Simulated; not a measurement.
# LiCNO: energy over the lattice constants a and c

A grid of calculations on LiCNO (R3m, No. 160; 4 atoms in the cell), to see where the energy is lowest and how it rises around there.

Program: an electronic-structure code. Level of theory: DFT LDA, scalar-relativistic, plane waves, PAW. These are calculated values, not measurements.

71 further runs of the same task are left out: 71 set aside as unsound or not needed.

## Step 1: The system as given

Symmetry: R3m, No. 160, trigonal system. Conventional cell: a = 3.288 Å, b = 3.288 Å, c = 14.286 Å, α = 90.00°, β = 90.00°, γ = 120.00°. Around Li (site symmetry 3m) lie 3 N at 2.18 Å and 3 O at 2.28 Å. Around C (site symmetry 3m) lie 1 N at 1.19 Å and 1 O at 1.23 Å. N (site symmetry 3m) is surrounded by 1 C at 1.19 Å. Around O (site symmetry 3m) lie 1 C at 1.23 Å.

Structure file:

```
Li C N O
1.0
     1.64399    0.94916    4.76205
    -1.64399    0.94916    4.76205
     0.00000   -1.89831    4.76205
Li C N O
1 1 1 1
Direct
  0.00526 0.00526 0.00526
  0.49746 0.49746 0.49746
  0.41396 0.41396 0.41396
  0.58332 0.58332 0.58332
```

The structure comes from the Materials Project (structure only).

## Step 2: Quick check of gap, pressure and forces

File input.yaml:

```yaml
crystal:
  lattice:
    - [1.6439881806, 0.9491570186, 4.7620539288]
    - [-1.6439881806, 0.9491570186, 4.7620539288]
    - [0.0, -1.8983140372, 4.7620539288]
  atoms:
    - { symbol: Li, position: [0.005259, 0.005259, 0.005259] }
    - { symbol: C, position: [0.497462, 0.497462, 0.497462] }
    - { symbol: "N", position: [0.41396, 0.41396, 0.41396] }
    - { symbol: O, position: [0.583319, 0.583319, 0.583319] }
basis:
  ecutwfc: 520.0
kpoints:
  mp_grid: { grid: [6, 6, 6] }
hamiltonian:
  xc: lda
scf:
  occupations: { method: gaussian, width: 0.1 }
output:
  forces: true
  stress: true
  eigenvalues: true
```

The run is started by

```sh
> dft run input.yaml --threads 1 --pin off --max-ram 2048MiB --backend cpu --events-out ev --progress --plain --runs-dir out
```

What it wrote (excerpt; [...] marks lines left out):

```text
[...]
SCF converged after 7 iterations
Free energy (F): -1375.059807 eV
[...]
E sigma→0 (E₀):  -1375.059807 eV
Fermi energy:    3.627032 eV
[...]
--- Forces (eV/Å), atoms counted from 1 ---
  atom   1  Li     0.00000000     0.00000000     0.07466408
  atom   2  C     -0.00000000    -0.00000000     0.27197070
  atom   3  N     -0.00000000     0.00000000     0.60486222
  atom   4  O     -0.00000000     0.00000000    -0.95146878
[...]
--- Stress (GPa, compression-positive) ---
       -3.874015       0.000000       0.000000
        0.000000      -3.874015      -0.000000
        0.000000      -0.000000     -10.680846
  P = ⅓ Tr σ = -6.1430 GPa (-61.430 kbar)
--- Band table (eV; the first three rows and the last of 32) ---
  k-point 0: bands = ["-40.7255", "-19.3445", "-14.6597", "-5.8480", "-2.4854", "-2.4854", "-1.9049", "1.2272", "1.2272", "5.8700", "9.1717", "9.1717", "10.4484"]
[...]
```

Wall time 1.3 s (1 thread of Intel Xeon 6975P-C (Granite Rapids), shared host); peak memory 0.39 GiB.

The probe gives pressure -6.1 GPa, largest force 0.95 eV/Å, gap on this mesh 4.49 eV. 

## Step 3: Coarse relaxation

input.yaml: that of step 2 with these lines changed.

```diff
@@ -13,3 +13,3 @@
 kpoints:
-  mp_grid: { grid: [6, 6, 6] }
+  mp_grid: { grid: [9, 9, 9] }
 hamiltonian:
@@ -22 +22,6 @@
   eigenvalues: true
+relax:
+  adjacent_minimum: "off"
+  f_tol: 0.05
+  max_steps: 80
+  cell: { stress_tol: 0.5 }
```

The run is started by

```sh
> dft run input.yaml --threads 1 --pin off --max-ram 2048MiB --backend cpu --events-out ev --progress --plain --runs-dir out
```

What it wrote:

```text
Warning: RAYON_NUM_THREADS=1 ignored (pool sized by the plan → 1); use --threads N
basis.fft_grid_basis auto: the FFT boxes are laid along the combinations [[1, 0, -1], [0, 1, -1], [0, 0, 1]] of the cell's own vectors, 3.288, 3.288 and 5.126 Å long. The dense box has 25×25×40 points. Along the cell's own vectors, as sized, it would have 40×40×40, 2.56 times as many. Of the 6 symmetry operations that the crystal satisfies within crystal.symmetry.tolerance (time reversal apart; of a slab, those that keep its plane) the dense box along the cell's own vectors carries 6, and the one as laid loses 4 of those. basis.fft_grid_basis: typed keeps the cell's own vectors: state it where this run's energies or levels are differenced outside the engine with another run's, or held beside a run that keeps those vectors.
Engine: dft, x86_64-unknown-linux-gnu
Pseudopotentials: kind: paw
Pseudopotential: Li, paw, valence charge 3, recommended cutoff 420 eV (normal), Li.paw
Pseudopotential: C, paw, valence charge 4, recommended cutoff 420 eV (normal), C.paw
Pseudopotential: N, paw, valence charge 5, recommended cutoff 420 eV (normal), N.paw
Pseudopotential: O, paw, valence charge 6, recommended cutoff 420 eV (normal), O.paw
Functional definition: SPW92
  exchange = slater_x
  correlation = pw_c
Crystal: 4 atoms, lattice volume = 44.584 Å³
Basis set: ecut = 520 eV, 1193 PW (Γ), FFT grids on a1−a3, a2−a3, a3
Bands: 13, of which v1, the nominal top of the filled ones, is band 9 counted from 1 (8 counted from 0)
Symmetry: 6 space group operations
Space group: R3m (ITA 160), of the structure as read, at distance tolerance 3.5e-5 Å
k-points: 85 of 729 (time reversal used)
Non-local potential: Li, projectors of the file, l = 0: 3, l = 1: 2, l = 2: 1
Non-local potential: C, projectors of the file, l = 0: 2, l = 1: 2, l = 2: 1
Non-local potential: N, projectors of the file, l = 0: 2, l = 1: 2, l = 2: 1
Non-local potential: O, projectors of the file, l = 0: 2, l = 1: 2, l = 2: 1
PAW form: soft (Blöchl's): semilocal exchange-correlation on the pseudo side does not see the compensation charge
PAW frozen core: C, regenerated for the run's functional, and the local potential with it (the file was generated under x = pbe(κ = 0.804, μ = 0.2195149727645171), c = pbe(β = 0.06672455060314922))
PAW frozen core: N, regenerated for the run's functional, and the local potential with it (the file was generated under x = pbe(κ = 0.804, μ = 0.2195149727645171), c = pbe(β = 0.06672455060314922))
PAW frozen core: O, regenerated for the run's functional, and the local potential with it (the file was generated under x = pbe(κ = 0.804, μ = 0.2195149727645171), c = pbe(β = 0.06672455060314922))
PAW one-centre angular grid: Li, 110 points (default); XC on 64 Gauss nodes
PAW one-centre angular grid: C, 110 points (default); XC on 64 Gauss nodes
PAW one-centre angular grid: N, 110 points (default); XC on 64 Gauss nodes
PAW one-centre angular grid: O, 110 points (default); XC on 64 Gauss nodes
Initial density: superposition of atomic densities (neutral atoms: chi_scale 0, normalization atom), corrected by the library's trained network
Initial wavefunctions: pseudopotential atomic-orbital guess
Functional: x = slater, c = lda
SCF iter   1: F=—  HF=-1375.079962 eV  |F-HF|=—  |Δ(HF+E_count)|=         —  Δρ=1.08e-2  dr2=4.95e-2  ethr=1.77e-3  ⟨swp⟩=5.5  Hψ=6083  notcnv=0
preconditioner: auto → none  [insulator: Δε(μ)=4.363 eV  Ē_g=15.063 eV  σ=0.100 eV  W_gap=1.00  n_scr=8 (ndim 8)  ℏωp=22.2 eV  f_vac=0.014  D(μ)=0.00/eV (n_scr^D=0)  ε∞_Penn≈3.2]
SCF iter   2: F=—  HF=-1375.062952 eV  |F-HF|=—  |Δ(HF+E_count)|=   1.70e-2  Δρ=5.35e-3  dr2=8.69e-3  ethr=2.75e-4  ⟨swp⟩=2.6  Hψ=2768  notcnv=0
SCF iter   3: F=—  HF=-1375.061054 eV  |F-HF|=—  |Δ(HF+E_count)|=   1.90e-3  Δρ=3.08e-3  dr2=4.81e-3  ethr=4.83e-5  ⟨swp⟩=2.0  Hψ=1700  notcnv=0
SCF iter   4: F=—  HF=-1375.059963 eV  |F-HF|=—  |Δ(HF+E_count)|=   1.09e-3  Δρ=1.11e-3  dr2=4.19e-4  ethr=2.67e-5  ⟨swp⟩=2.9  Hψ=1828  notcnv=0
SCF iter   5: F=—  HF=-1375.059852 eV  |F-HF|=—  |Δ(HF+E_count)|=   1.12e-4  Δρ=4.56e-4  dr2=7.13e-5  ethr=2.33e-6  ⟨swp⟩=2.3  Hψ=1836  notcnv=0
SCF iter   6: F=—  HF=-1375.059831 eV  |F-HF|=—  |Δ(HF+E_count)|=   2.06e-5  Δρ=1.06e-4  dr2=2.12e-6  ethr=3.96e-7  ⟨swp⟩=2.6  Hψ=1831  notcnv=0
SCF iter   7: F=-1375.059830 eV  HF=-1375.059830 eV  |F-HF|=3.98e-9  |Δ(HF+E_count)|=   5.48e-7  Δρ=1.08e-5  dr2=1.93e-8  ethr=5.56e-10  ⟨swp⟩=4.1  Hψ=5379  notcnv=0
SCF 1 converged in 7 iterations: F = -1375.059830 eV  dr2 = 1.93e-8
relax step   1: F+E_penalty+E_count = -1375.05983048 eV  Δ(F+E_penalty+E_count) = +0.000e0 eV  max|allowed force component| = 9.515e-1 eV/Å  Δτ_max = 0.0000 Å  P = -6.143 GPa  Ω = 44.584 Å³  (7 SCF iters, dr2 threshold 1.00e-7 eV, accepted)
Crystal: 4 atoms, lattice volume = 41.931 Å³
Basis set: ecut = 520 eV, 1127 PW (Γ), FFT grids on a1−a3, a2−a3, a3
Initial density: handed on by an earlier stage of this run
Initial wavefunctions: those handed on with the density
iter 1 solved again at ethr=2.82e-4 eV; its pass at ethr=3.10e-3 eV (dr2=5.07e-2 eV) is discarded
SCF iter   1: F=—  HF=-1375.134466 eV  |F-HF|=—  |Δ(HF+E_count)|=         —  Δρ=8.96e-3  dr2=5.01e-2  ethr=2.82e-4  ⟨swp⟩=1.0  Hψ=6919  notcnv=0
preconditioner: auto → none  [insulator: Δε(μ)=4.728 eV  Ē_g=15.514 eV  σ=0.100 eV  W_gap=1.00  n_scr=8 (ndim 8)  ℏωp=22.9 eV  f_vac=0.000  D(μ)=0.00/eV (n_scr^D=0)  ε∞_Penn≈3.2]
SCF iter   2: F=—  HF=-1375.120639 eV  |F-HF|=—  |Δ(HF+E_count)|=   1.38e-2  Δρ=2.30e-3  dr2=3.44e-3  ethr=2.79e-4  ⟨swp⟩=2.7  Hψ=1828  notcnv=0
SCF iter   3: F=—  HF=-1375.119580 eV  |F-HF|=—  |Δ(HF+E_count)|=   1.06e-3  Δρ=5.92e-4  dr2=1.40e-4  ethr=1.91e-5  ⟨swp⟩=2.2  Hψ=1788  notcnv=0
SCF iter   4: F=—  HF=-1375.119542 eV  |F-HF|=—  |Δ(HF+E_count)|=   3.83e-5  Δρ=1.07e-4  dr2=2.59e-6  ethr=7.78e-7  ⟨swp⟩=2.5  Hψ=1743  notcnv=0
iter 5 did not close the SCF: its close was put off for the readings that it lacked (scf_convergence_deferred on its scf_iter line)
SCF iter   5: F=-1375.119542 eV  HF=-1375.119542 eV  |F-HF|=1.18e-8  |Δ(HF+E_count)|=   3.70e-7  Δρ=1.90e-5  dr2=6.44e-8  ethr=1.44e-8  ⟨swp⟩=2.9  Hψ=1800  notcnv=0
SCF iter   6: F=-1375.119542 eV  HF=-1375.119542 eV  |F-HF|=4.55e-11  |Δ(HF+E_count)|=   1.36e-9  Δρ=2.26e-6  dr2=7.19e-10  ethr=3.58e-10  ⟨swp⟩=3.0  Hψ=4441  notcnv=0
SCF 2 converged in 6 iterations: F = -1375.119542 eV  dr2 = 7.19e-10
relax step   2: F+E_penalty+E_count = -1375.11954152 eV  Δ(F+E_penalty+E_count) = -5.971e-2 eV  max|allowed force component| = 1.784e-1 eV/Å  Δτ_max = 0.0014 Å  P = -2.487 GPa  Ω = 41.931 Å³  energy of the carried Pulay correction = +3.316e-4 eV  (6 SCF iters, dr2 threshold 4.00e-7 eV, accepted)
Crystal: 4 atoms, lattice volume = 39.126 Å³
Basis set: ecut = 520 eV, 1043 PW (Γ), FFT grids on a1−a3, a2−a3, a3
iter 1 solved again at ethr=3.19e-4 eV; its pass at ethr=3.10e-3 eV (dr2=5.75e-2 eV) is discarded
SCF iter   1: F=—  HF=-1375.148759 eV  |F-HF|=—  |Δ(HF+E_count)|=         —  Δρ=9.28e-3  dr2=5.71e-2  ethr=3.19e-4  ⟨swp⟩=1.0  Hψ=7043  notcnv=0
preconditioner: auto → none  [insulator: Δε(μ)=4.784 eV  Ē_g=15.789 eV  σ=0.100 eV  W_gap=1.00  n_scr=8 (ndim 8)  ℏωp=23.7 eV  f_vac=0.000  D(μ)=0.00/eV (n_scr^D=0)  ε∞_Penn≈3.3]
SCF iter   2: F=—  HF=-1375.134622 eV  |F-HF|=—  |Δ(HF+E_count)|=   1.41e-2  Δρ=2.62e-3  dr2=3.97e-3  ethr=3.17e-4  ⟨swp⟩=2.4  Hψ=1654  notcnv=0
SCF iter   3: F=—  HF=-1375.133484 eV  |F-HF|=—  |Δ(HF+E_count)|=   1.14e-3  Δρ=7.11e-4  dr2=1.53e-4  ethr=2.21e-5  ⟨swp⟩=2.1  Hψ=1669  notcnv=0
SCF iter   4: F=—  HF=-1375.133441 eV  |F-HF|=—  |Δ(HF+E_count)|=   4.21e-5  Δρ=1.15e-4  dr2=2.66e-6  ethr=8.49e-7  ⟨swp⟩=2.3  Hψ=1763  notcnv=0
iter 5 did not close the SCF: its close was put off for the readings that it lacked (scf_convergence_deferred on its scf_iter line)
SCF iter   5: F=-1375.133441 eV  HF=-1375.133441 eV  |F-HF|=2.32e-8  |Δ(HF+E_count)|=   6.00e-7  Δρ=1.95e-5  dr2=6.32e-8  ethr=1.48e-8  ⟨swp⟩=2.0  Hψ=1625  notcnv=0
SCF iter   6: F=-1375.133441 eV  HF=-1375.133441 eV  |F-HF|=1.49e-10  |Δ(HF+E_count)|=   7.56e-9  Δρ=2.69e-6  dr2=8.94e-10  ethr=3.51e-10  ⟨swp⟩=3.6  Hψ=4859  notcnv=0
SCF 3 converged in 6 iterations: F = -1375.133441 eV  dr2 = 8.94e-10
relax step   3: F+E_penalty+E_count = -1375.13344086 eV  Δ(F+E_penalty+E_count) = -1.390e-2 eV  max|allowed force component| = 2.165e-1 eV/Å  Δτ_max = 0.0124 Å  P = +0.467 GPa  Ω = 39.126 Å³  energy of the carried Pulay correction = +7.052e-4 eV  (6 SCF iters, dr2 threshold 4.00e-7 eV, accepted)
Crystal: 4 atoms, lattice volume = 39.839 Å³
Basis set: ecut = 520 eV, 1073 PW (Γ), FFT grids on a1−a3, a2−a3, a3
iter 1 solved again at ethr=2.89e-5 eV; its pass at ethr=3.10e-3 eV (dr2=5.21e-3 eV) is discarded
SCF iter   1: F=—  HF=-1375.136461 eV  |F-HF|=—  |Δ(HF+E_count)|=         —  Δρ=2.70e-3  dr2=5.23e-3  ethr=2.89e-5  ⟨swp⟩=1.0  Hψ=6820  notcnv=0
preconditioner: auto → none  [insulator: Δε(μ)=4.582 eV  Ē_g=15.680 eV  σ=0.100 eV  W_gap=1.00  n_scr=8 (ndim 8)  ℏωp=23.5 eV  f_vac=0.001  D(μ)=0.00/eV (n_scr^D=0)  ε∞_Penn≈3.3]
SCF iter   2: F=—  HF=-1375.135340 eV  |F-HF|=—  |Δ(HF+E_count)|=   1.12e-3  Δρ=7.13e-4  dr2=3.36e-4  ethr=2.89e-5  ⟨swp⟩=1.4  Hψ=1218  notcnv=0
SCF iter   3: F=—  HF=-1375.135242 eV  |F-HF|=—  |Δ(HF+E_count)|=   9.78e-5  Δρ=2.38e-4  dr2=1.85e-5  ethr=1.87e-6  ⟨swp⟩=2.5  Hψ=1662  notcnv=0
SCF iter   4: F=—  HF=-1375.135238 eV  |F-HF|=—  |Δ(HF+E_count)|=   4.53e-6  Δρ=4.62e-5  dr2=4.19e-7  ethr=1.03e-7  ⟨swp⟩=2.5  Hψ=1504  notcnv=0
iter 5 did not close the SCF: its close was put off for the readings that it lacked (scf_convergence_deferred on its scf_iter line)
SCF iter   5: F=-1375.135238 eV  HF=-1375.135238 eV  |F-HF|=5.82e-9  |Δ(HF+E_count)|=   8.62e-8  Δρ=5.52e-6  dr2=8.51e-9  ethr=2.33e-9  ⟨swp⟩=2.2  Hψ=1694  notcnv=0
SCF iter   6: F=-1375.135238 eV  HF=-1375.135238 eV  |F-HF|=1.20e-10  |Δ(HF+E_count)|=   1.43e-9  Δρ=1.55e-6  dr2=4.00e-10  ethr=4.73e-11  ⟨swp⟩=2.0  Hψ=3651  notcnv=0
SCF 4 converged in 6 iterations: F = -1375.135238 eV  dr2 = 4.00e-10
relax step   4: F+E_penalty+E_count = -1375.13523765 eV  Δ(F+E_penalty+E_count) = -1.797e-3 eV  max|allowed force component| = 3.616e-2 eV/Å  Δτ_max = 0.0050 Å  P = -0.008 GPa  Ω = 39.839 Å³  energy of the carried Pulay correction = +6.079e-4 eV  (6 SCF iters, dr2 threshold 4.00e-7 eV, accepted)
Initial wavefunctions: pseudopotential atomic-orbital guess (no wavefunctions were taken with the density)
iter 1 solved again at ethr=3.63e-8 eV; its pass at ethr=3.10e-3 eV (dr2=6.53e-6 eV) is discarded
SCF iter   1: F=—  HF=-1375.134745 eV  |F-HF|=—  |Δ(HF+E_count)|=         —  Δρ=9.87e-5  dr2=3.19e-7  ethr=3.63e-8  ⟨swp⟩=3.2  Hψ=9171  notcnv=0
preconditioner: auto → none  [insulator: Δε(μ)=4.623 eV  Ē_g=15.689 eV  σ=0.100 eV  W_gap=1.00  n_scr=8 (ndim 8)  ℏωp=23.5 eV  f_vac=0.000  D(μ)=0.00/eV (n_scr^D=0)  ε∞_Penn≈3.2]
SCF iter   2: F=—  HF=-1375.134746 eV  |F-HF|=—  |Δ(HF+E_count)|=   6.55e-7  Δρ=4.96e-5  dr2=7.93e-8  ethr=1.77e-9  ⟨swp⟩=1.0  Hψ=1112  notcnv=0
iter 3 did not close the SCF: its close was put off for the readings that it lacked (scf_convergence_deferred on its scf_iter line)
SCF iter   3: F=-1375.134746 eV  HF=-1375.134746 eV  |F-HF|=1.41e-10  |Δ(HF+E_count)|=   1.17e-7  Δρ=8.77e-7  dr2=2.02e-10  ethr=4.41e-10  ⟨swp⟩=1.0  Hψ=1118  notcnv=0
iter 4 did not close the SCF: its close was put off for the readings that it lacked (scf_convergence_deferred on its scf_iter line)
SCF iter   4: F=-1375.134746 eV  HF=-1375.134746 eV  |F-HF|=2.05e-12  |Δ(HF+E_count)|=  8.91e-11  Δρ=3.05e-7  dr2=8.72e-12  ethr=1.12e-12  ⟨swp⟩=2.4  Hψ=1968  notcnv=0
iter 5 did not close the SCF: its close was put off for the readings that it lacked (scf_convergence_deferred on its scf_iter line)
SCF iter   5: F=-1375.134746 eV  HF=-1375.134746 eV  |F-HF|=0.00e0  |Δ(HF+E_count)|=  1.14e-12  Δρ=3.25e-8  dr2=1.81e-13  ethr=1.00e-12  ⟨swp⟩=1.0  Hψ=1105  notcnv=0
iter 6 did not close the SCF: its close was put off for the readings that it lacked (scf_convergence_deferred on its scf_iter line)
SCF iter   6: F=-1375.134746 eV  HF=-1375.134746 eV  |F-HF|=2.27e-13  |Δ(HF+E_count)|=  2.27e-13  Δρ=7.01e-9  dr2=1.09e-14  ethr=1.00e-12  ⟨swp⟩=1.0  Hψ=1105  notcnv=0
SCF iter   7: F=-1375.134746 eV  HF=-1375.134746 eV  |F-HF|=0.00e0  |Δ(HF+E_count)|=  2.27e-13  Δρ=2.94e-9  dr2=1.55e-15  ethr=1.00e-12  ⟨swp⟩=1.1  Hψ=2591  notcnv=0
SCF 5 converged in 7 iterations: F = -1375.134746 eV  dr2 = 1.55e-15
relax step   5: F+E_penalty+E_count = -1375.13474580 eV  Δ(F+E_penalty+E_count) = +4.918e-4 eV  max|allowed force component| = 3.783e-2 eV/Å  Δτ_max = 0.0000 Å  P = -0.007 GPa  Ω = 39.839 Å³  stress off target by 1.81e-1 GPa  SCF on the basis re-selected at this cell (its energy is not comparable with the rows above)  (7 SCF iters)
basis re-selected at this cell: Δ(F+E_penalty+E_count) = +4.918e-4 eV, ΔP = +0.001 GPa vs the last step (what re-selecting the basis moved, of the pressure what is left beyond the Pulay correction that the steps carried, after the strain that the cell walked since its last selection, with what the two solves' SCF thresholds leave and, on support functions, any second-order correction that the steps lacked; it is no measure of the basis error at this ecutwfc). The dense FFT grid was sized anew with the basis: this SCF ran on 24×24×40 points, the steps before it on 25×25×40, so part of this shift can come from that change (see relax.cell in the input reference). This SCF's stress stands 1.81e-1 GPa from its target on what of the cell is left free (relax.cell.stress_tol is 5.00e-1 GPa) and its largest allowed force component is 3.78e-2 eV/Å (relax.f_tol is 5.00e-2 eV/Å): within both
SCF converged after 7 iterations
Free energy (F): -1375.134746 eV
Harris-Foulkes:  -1375.134746 eV  (|F-HF|=0.00e0)
Internal energy: -1375.134746 eV  (E = F + TS)
E sigma→0 (E₀):  -1375.134746 eV
Fermi energy:    4.728881 eV
--- Per-component energies (eV) ---
  E_band       = -160.902227
  E_kinetic    = 415.287549
  E_local      = -936.688839  (includes V_loc(G=0)·N_el)
  E_nonlocal   = 95.701605
  E_hartree    = 290.278844
  E_xc         = -187.255695
  E_vxc        = -238.396397  (∫ρ·V_xc dr)
  E_paw        = -376.791490  (= ΣΔE_a)
  E_vpaw       = -77.364517  (= ΣTr[D̂ρ^β])
  E_aug_tail   = 0.000683  (compensation charges beyond the density's cutoff)
  E_ewald      = -675.907201
  E_core_change = 0.239798  (= ΣΔE_core)
  E_smearing   = -0.000000  (= −TS)
  E_closure    = -0.000000  (closes the sum)
  Σ components = -1375.134746   (vs F -1375.134746, Δ=0.00e0)
--- Forces (eV/Å), atoms counted from 1 ---
  atom   1  Li     0.00000000     0.00000000    -0.00980328
  atom   2  C      0.00000000     0.00000000    -0.01418942
  atom   3  N      0.00000000    -0.00000000    -0.01383511
  atom   4  O     -0.00000000     0.00000000     0.03782847
  max |Σ_I F_I| component: 6.61e-7 eV/Å
--- Stress (GPa, compression-positive) ---
       -0.101298       0.000000      -0.000000
        0.000000      -0.101298      -0.000000
       -0.000000      -0.000000       0.180697
  P = ⅓ Tr σ = -0.0073 GPa (-0.073 kbar)
--- Band table (eV; the first three rows and the last of 85) ---
  k-point 0: bands = ["-39.4974", "-18.8173", "-13.9913", "-5.2447", "-1.5858", "-1.5858", "-1.0895", "2.2568", "2.2568", "7.0388", "10.4114", "10.4114", "11.8630"]
  k-point 1: bands = ["-39.4958", "-18.7826", "-13.9451", "-5.1862", "-1.9110", "-1.6357", "-1.0729", "1.9517", "2.1670", "7.4952", "10.1109", "10.3880", "12.2982"]
  k-point 2: bands = ["-39.4915", "-18.6930", "-13.8237", "-5.0318", "-2.6438", "-1.7590", "-1.0448", "1.2858", "1.9480", "8.3966", "9.5402", "10.3316", "13.3180"]
  k-point 84: bands = ["-39.4957", "-18.7660", "-14.0225", "-4.6597", "-2.0196", "-1.7512", "-1.7007", "2.1707", "2.3533", "7.7594", "9.8681", "10.1373", "13.2479"]
--- Relaxed structure (4 steps of the walk, 4 accepted, 1 SCFs on fresh bases) ---
  F+E_penalty+E_count = -1375.13474580 eV   max|allowed force component| = 3.783e-2 eV/Å   (the final SCF, on the basis selected at the relaxed cell)
  cell:  # Å, volume = 39.8386 Å³
    - [1.566482705300009, 0.9044092115858535, 4.686648076553529]
    - [-1.566482705300009, 0.9044092115858535, 4.686648076553529]
    - [-6.873688511225427e-35, -1.8088184231717064, 4.686648076553529]
  atoms:
    - { symbol: Li, position: [0.004803053802878865, 0.004803053802878865, 0.004803053802878865] }
    - { symbol: C, position: [0.4977077307849346, 0.4977077307849346, 0.49770773078493463] }
    - { symbol: N, position: [0.41359873699799454, 0.41359873699799454, 0.41359873699799454] }
    - { symbol: O, position: [0.5838904784141921, 0.5838904784141921, 0.5838904784141921] }
```

Wall time 17 s (1 thread of Intel Xeon 6975P-C (Granite Rapids), shared host); peak memory 0.45 GiB.

The steps of the relaxation:

| step | E - E(step 1) (eV/cell) | largest force component (eV/Å) | pressure (GPa) | volume (Å³) |
| --- | --- | --- | --- | --- |
| 1 | 0.0000 | 0.9515 | -6.14 | 44.58 |
| 2 | -0.0597 | 0.1784 | -2.49 | 41.93 |
| 3 | -0.0736 | 0.2165 | 0.47 | 39.13 |
| 4 | -0.0754 | 0.0362 | -0.01 | 39.84 |
| 5 | -0.0749 | 0.0378 | -0.01 | 39.84 |

Step 1 is the start. Step 5 repeats the geometry before it on a plane-wave basis chosen anew for that cell, so its energy need not be comparable with the rows above.

Lengths and angles in the start's conventional setting:

|  | before | after | change |
| --- | --- | --- | --- |
| a (Å) | 3.288 | 3.133 | -4.7 % |
| b (Å) | 3.288 | 3.133 | -4.7 % |
| c (Å) | 14.286 | 14.060 | -1.6 % |
| volume (Å³/atom) | 11.15 | 9.96 | -10.6 % |
| shortest distance (Å) | 1.193 | 1.183 | -0.9 % |
| space group (0.01 Å) | R3m | R3m | same |

Forces and stress were held to the start's 6 operations: a distortion of lower symmetry was not tested.

[end of part 1 of 4]
